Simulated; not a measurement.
# AlNi3: energy landscapes, part 2 of 2

The task, for AlNi3: see how energy and stress answer to the strain pattern (0, 0, 0, 0, 1, 0) and map the energy as every Ni atom is pushed off its site.

DFT PBEsol, scalar-relativistic, plane waves, PAW. The steps go on from the part before.

## 5. Point ε = 0.0750

File input.yaml:

```yaml
crystal:
  lattice:
    - [3.5190923421, 0.0, 0.1319659628]
    - [0.0, 3.5190923421, 0.0]
    - [0.1319659628, 0.0, 3.5190923421]
  atoms:
    - { symbol: Al, position: [0.0, 0.0, 0.0] }
    - { symbol: Ni, position: [0.0, 0.5, 0.5], spin: 0.28 }
    - { symbol: Ni, position: [0.5, 0.0, 0.5], spin: 0.28 }
    - { symbol: Ni, position: [0.5, 0.5, 0.0], spin: 0.28 }
basis:
  ecutwfc: 420
kpoints:
  mp_grid: { grid: [14, 14, 14] }
hamiltonian:
  xc: pbesol
scf:
  occupations: { method: gaussian, width: 0.15 }
output:
  forces: true
  stress: true
  eigenvalues: true
  populations: true
magnetization:
  spin_polarized: true
```

Run with:

```console
dft run input.yaml --threads 1 --pin off --max-ram 2560MiB --backend cpu --events-out ev --progress --plain --runs-dir out
```

The log of the run, cut to the lines that bear on the results:

```text
Warning: RAYON_NUM_THREADS=1 ignored (pool sized by the plan → 1); use --threads N
[...]
Pseudopotentials: kind: paw
Pseudopotential: Al, paw, valence charge 3, recommended cutoff 420 eV (normal), Al.paw
Pseudopotential: Ni, paw, valence charge 18, recommended cutoff 420 eV (normal), Ni.paw
Functional definition: PBEsol
[...]
Crystal: 4 atoms, lattice volume = 43.519 Å³
Basis set: ecut = 420 eV, 839 PW (Γ), exchange–correlation on 48×48×48 points (8 copies of the dense FFT grid, shifted against one another)
Bands: 35, of which v1, the nominal top of the filled ones, is band 29 counted from 1 (28 counted from 0)
Symmetry: 8 space group operations
Space group: Cmmm (ITA 65), of the structure as read, at distance tolerance 3.5e-5 Å
Magnetic group: BNS 65.481 (UNI 579), of the structure as read, at distance tolerance 3.5e-5 Å
k-points: 456 of 2744
[...]
Starting moments: Σ|m| = 0.84 μB on 3 of 4 sites
[...]
Free energy (F): -17941.152355 eV
[...]
E sigma→0 (E₀):  -17941.129779 eV
Entropy (-TS):   -0.045152 eV (-11.288 meV/atom)
Fermi energy:    16.394629 eV
[...]
--- Forces (eV/Å), atoms counted from 1 ---
  atom   1  Al    -0.00000000     0.00000000    -0.00000000
  atom   2  Ni     0.00000000     0.00000000     0.00000000
  atom   3  Ni     0.00000000     0.00000000     0.00000000
  atom   4  Ni     0.00000000     0.00000000     0.00000000
[...]
--- Stress (GPa, compression-positive) ---
        1.937366       0.000000     -10.963911
        0.000000      -0.127374       0.000000
      -10.963911       0.000000       1.937366
  P = ⅓ Tr σ = 1.2491 GPa (12.491 kbar)
--- Band table (eV; the first three rows and the last of 912) ---
[...]
--- Löwdin populations: 4 sites ---
  site symbol       q [e]    m [muB]
     0     Al      3.5359    -0.0280
     1     Ni     17.6301     0.1864
     2     Ni     17.6307     0.1856
     3     Ni     17.6301     0.1864
  spilling = 0.010057 (of n_electrons = 57.000000)
```

Wall time 1.9 min (1 thread of Arm Neoverse V2, shared host); peak memory 1.1 GiB.

## 6. At ε = -0.0500

Edit input.yaml of step 5 so:

```diff
@@ -2,5 +2,5 @@
   lattice:
-    - [3.5190923421, 0.0, 0.1319659628]
+    - [3.5190923421, 0.0, -0.0879773086]
     - [0.0, 3.5190923421, 0.0]
-    - [0.1319659628, 0.0, 3.5190923421]
+    - [-0.0879773086, 0.0, 3.5190923421]
   atoms:
```

Run with:

```console
dft run input.yaml --threads 1 --pin off --max-ram 2560MiB --backend cpu --events-out ev --progress --plain --runs-dir out
```

The log of the run, cut to the lines that bear on the results:

```text
Warning: RAYON_NUM_THREADS=1 ignored (pool sized by the plan → 1); use --threads N
[...]
[... 4 set-up lines as earlier in the session ...]
[...]
Crystal: 4 atoms, lattice volume = 43.553 Å³
Basis set: ecut = 420 eV, 847 PW (Γ), exchange–correlation on 48×48×48 points (8 copies of the dense FFT grid, shifted against one another)
Bands: 35, of which v1, the nominal top of the filled ones, is band 29 counted from 1 (28 counted from 0)
[... 2 set-up lines as earlier in the session ...]
Magnetic group: BNS 65.481 (UNI 579), of the structure as read, at distance tolerance 3.5e-5 Å
k-points: 456 of 2744
[...]
Starting moments: Σ|m| = 0.84 μB on 3 of 4 sites
[...]
Free energy (F): -17941.214682 eV
[...]
E sigma→0 (E₀):  -17941.192816 eV
Entropy (-TS):   -0.043731 eV (-10.933 meV/atom)
Fermi energy:    16.381173 eV
[...]
--- Forces (eV/Å), atoms counted from 1 ---
  atom   1  Al    -0.00000000     0.00000000     0.00000000
  atom   2  Ni     0.00000000     0.00000000     0.00000000
  atom   3  Ni     0.00000000    -0.00000000     0.00000000
  atom   4  Ni     0.00000000    -0.00000000     0.00000000
[...]
--- Stress (GPa, compression-positive) ---
        0.861225      -0.000000       7.285381
       -0.000000      -0.055445      -0.000000
        7.285381      -0.000000       0.861225
  P = ⅓ Tr σ = 0.5557 GPa (5.557 kbar)
--- Band table (eV; the first three rows and the last of 912) ---
[...]
--- Löwdin populations: 4 sites ---
  site symbol       q [e]    m [muB]
     0     Al      3.5383    -0.0312
     1     Ni     17.6287     0.2051
     2     Ni     17.6290     0.2045
     3     Ni     17.6287     0.2051
  spilling = 0.010093 (of n_electrons = 57.000000)
```

It took 1.8 min on 1 thread of Arm Neoverse V2, shared host; peak memory 1.1 GiB.

## 7. The scan collected

Collected from the runs (energy zero: the undisturbed cell):

```csv
ε,ΔE (meV/atom),stress on the pattern (GPa),pressure (GPa),moment (μB/cell)
-0.1000,50.0,-14.68,2.2,0.42
-0.0500,12.4,-7.29,0.6,0.56
0.0000,0.0,0.00,0.0,0.60
0.0750,28.0,10.96,1.2,0.51
```

## 8. Next: shifting one sublattice

Every Ni atom is moved by x along the Cartesian unit vector (0.707, 0.707, 0.000); the cell and all other atoms stay fixed. 

## 9. At x = -0.300 Å

File input.yaml:

```yaml
crystal:
  lattice:
    - [3.5190923421, 0.0, 0.0]
    - [0.0, 3.5190923421, 0.0]
    - [0.0, 0.0, 3.5190923421]
  atoms:
    - { symbol: Al, position: [0.0, 0.0, 0.0] }
    - { symbol: Ni, position: [-0.0602803262, 0.4397196738, 0.5], spin: 0.28 }
    - { symbol: Ni, position: [0.4397196738, -0.0602803262, 0.5], spin: 0.28 }
    - { symbol: Ni, position: [0.4397196738, 0.4397196738, 0.0], spin: 0.28 }
basis:
  ecutwfc: 420
kpoints:
  mp_grid: { grid: [14, 14, 14] }
hamiltonian:
  xc: pbesol
scf:
  occupations: { method: gaussian, width: 0.15 }
output:
  forces: true
  stress: true
  eigenvalues: true
  populations: true
magnetization:
  spin_polarized: true
```

Run with:

```console
dft run input.yaml --threads 1 --pin off --max-ram 2560MiB --backend cpu --events-out ev --progress --plain --runs-dir out
```

The log of the run, cut to the lines that bear on the results:

```text
Warning: RAYON_NUM_THREADS=1 ignored (pool sized by the plan → 1); use --threads N
[...]
[... 4 set-up lines as earlier in the session ...]
[...]
Crystal: 4 atoms, lattice volume = 43.580 Å³
Basis set: ecut = 420 eV, 847 PW (Γ), exchange–correlation on 48×48×48 points (8 copies of the dense FFT grid, shifted against one another)
Bands: 35, of which v1, the nominal top of the filled ones, is band 29 counted from 1 (28 counted from 0)
Symmetry: 4 space group operations
Space group: Amm2 (ITA 38), of the structure as read, at distance tolerance 3.5e-5 Å
Magnetic group: BNS 38.187 (UNI 285), of the structure as read, at distance tolerance 3.5e-5 Å
k-points: 456 of 2744 (time reversal used)
[...]
Free energy (F): -17940.853740 eV
[...]
E sigma→0 (E₀):  -17940.832173 eV
Entropy (-TS):   -0.043134 eV (-10.783 meV/atom)
Fermi energy:    16.337008 eV
[...]
--- Forces (eV/Å), atoms counted from 1 ---
  atom   1  Al    -2.07047486    -2.07047486     0.00000000
  atom   2  Ni    -0.11049444     0.92263703     0.00000000
  atom   3  Ni     0.92263703    -0.11049444     0.00000000
  atom   4  Ni     1.25833614     1.25833614     0.00000000
[...]
--- Stress (GPa, compression-positive) ---
        4.636064       3.668622       0.000000
        3.668622       4.636064       0.000000
        0.000000       0.000000       4.137292
  P = ⅓ Tr σ = 4.4698 GPa (44.698 kbar)
--- Band table (eV; the first three rows and the last of 912) ---
[...]
--- Löwdin populations: 4 sites ---
  site symbol       q [e]    m [muB]
     0     Al      3.5221    -0.0307
     1     Ni     17.6300     0.2087
     2     Ni     17.6300     0.2087
     3     Ni     17.6390     0.2005
  spilling = 0.010154 (of n_electrons = 57.000000)
```

Wall time 3.4 min (1 thread of Arm Neoverse V2, shared host); peak memory 1.3 GiB.

By site:

```csv
atom,moment in the atom's sphere (μB),Löwdin electrons
Al1,-0.01,3.52
Ni2,0.21,17.63
Ni3,0.21,17.63
Ni4,0.20,17.64
```

The Löwdin counts miss 0.58 of the 57 electrons, which the atomic orbitals do not span, so they are no charges.

## 10. At x = 0.225 Å

File input.yaml:

```yaml
crystal:
  lattice:
    - [3.5190923421, 0.0, 0.0]
    - [0.0, 3.5190923421, 0.0]
    - [0.0, 0.0, 3.5190923421]
  atoms:
    - { symbol: Al, position: [0.0, 0.0, 0.0] }
    - { symbol: Ni, position: [0.0452102447, 0.5452102447, 0.5], spin: 0.28 }
    - { symbol: Ni, position: [0.5452102447, 0.0452102447, 0.5], spin: 0.28 }
    - { symbol: Ni, position: [0.5452102447, 0.5452102447, 0.0], spin: 0.28 }
basis:
  ecutwfc: 420
kpoints:
  mp_grid: { grid: [14, 14, 14] }
hamiltonian:
  xc: pbesol
scf:
  occupations: { method: gaussian, width: 0.15 }
output:
  forces: true
  stress: true
  eigenvalues: true
  populations: true
magnetization:
  spin_polarized: true
```

Run with:

```console
dft run input.yaml --threads 1 --pin off --max-ram 2560MiB --backend cpu --events-out ev --progress --plain --runs-dir out
```

The log of the run, cut to the lines that bear on the results:

```text
Warning: RAYON_NUM_THREADS=1 ignored (pool sized by the plan → 1); use --threads N
[...]
[... 4 set-up lines as earlier in the session ...]
[...]
Crystal: 4 atoms, lattice volume = 43.580 Å³
Basis set: ecut = 420 eV, 847 PW (Γ), exchange–correlation on 48×48×48 points (8 copies of the dense FFT grid, shifted against one another)
Bands: 35, of which v1, the nominal top of the filled ones, is band 29 counted from 1 (28 counted from 0)
[... 2 set-up lines as earlier in the session ...]
Magnetic group: BNS 38.187 (UNI 285), of the structure as read, at distance tolerance 3.5e-5 Å
k-points: 456 of 2744 (time reversal used)
[...]
Free energy (F): -17941.040320 eV
[...]
E sigma→0 (E₀):  -17941.018891 eV
Entropy (-TS):   -0.042856 eV (-10.714 meV/atom)
Fermi energy:    16.351587 eV
[...]
--- Forces (eV/Å), atoms counted from 1 ---
  atom   1  Al     1.46319748     1.46319748     0.00000000
  atom   2  Ni     0.07536448    -0.69977420     0.00000000
  atom   3  Ni    -0.69977420     0.07536448     0.00000000
  atom   4  Ni    -0.83880032    -0.83880032     0.00000000
[...]
--- Stress (GPa, compression-positive) ---
        2.556309       2.016371       0.000000
        2.016371       2.556309       0.000000
        0.000000       0.000000       2.362160
  P = ⅓ Tr σ = 2.4916 GPa (24.916 kbar)
--- Band table (eV; the first three rows and the last of 912) ---
[...]
--- Löwdin populations: 4 sites ---
  site symbol       q [e]    m [muB]
     0     Al      3.5301    -0.0320
     1     Ni     17.6290     0.2130
     2     Ni     17.6290     0.2130
     3     Ni     17.6339     0.2082
  spilling = 0.010140 (of n_electrons = 57.000000)
```

Run time: 3.4 min. Hardware: 1 thread of Arm Neoverse V2, shared host; peak memory 1.3 GiB.

## 11. The scan collected

```csv
point,energy above the reference (meV/cell),pressure (GPa),largest force (eV/Å)
x = -0.300 Å,410.5,4.5,2.93
x = 0.225 Å,223.9,2.5,2.07
```

## 12. What came out

This closing draws on all 2 parts.

| quantity | value |
| --- | --- |
| slope of the stress at ε = 0, from the points at -0.0500, 0 and 0.0750 (strain scan) | 146 GPa |
| points finished (shifting one sublattice) | 2 |
| costliest of them (shifting one sublattice) | 410.5 meV/cell at x = -0.300 Å |

In words: Strain scan: from the stress slope, C55 is about 146 GPa with the ions clamped; letting the atoms relax could not make it stiffer. The step is wide, so higher orders mix in. No sampled point lies below the undisturbed cell. Shifting one sublattice: these few points are not enough to trace the curve.
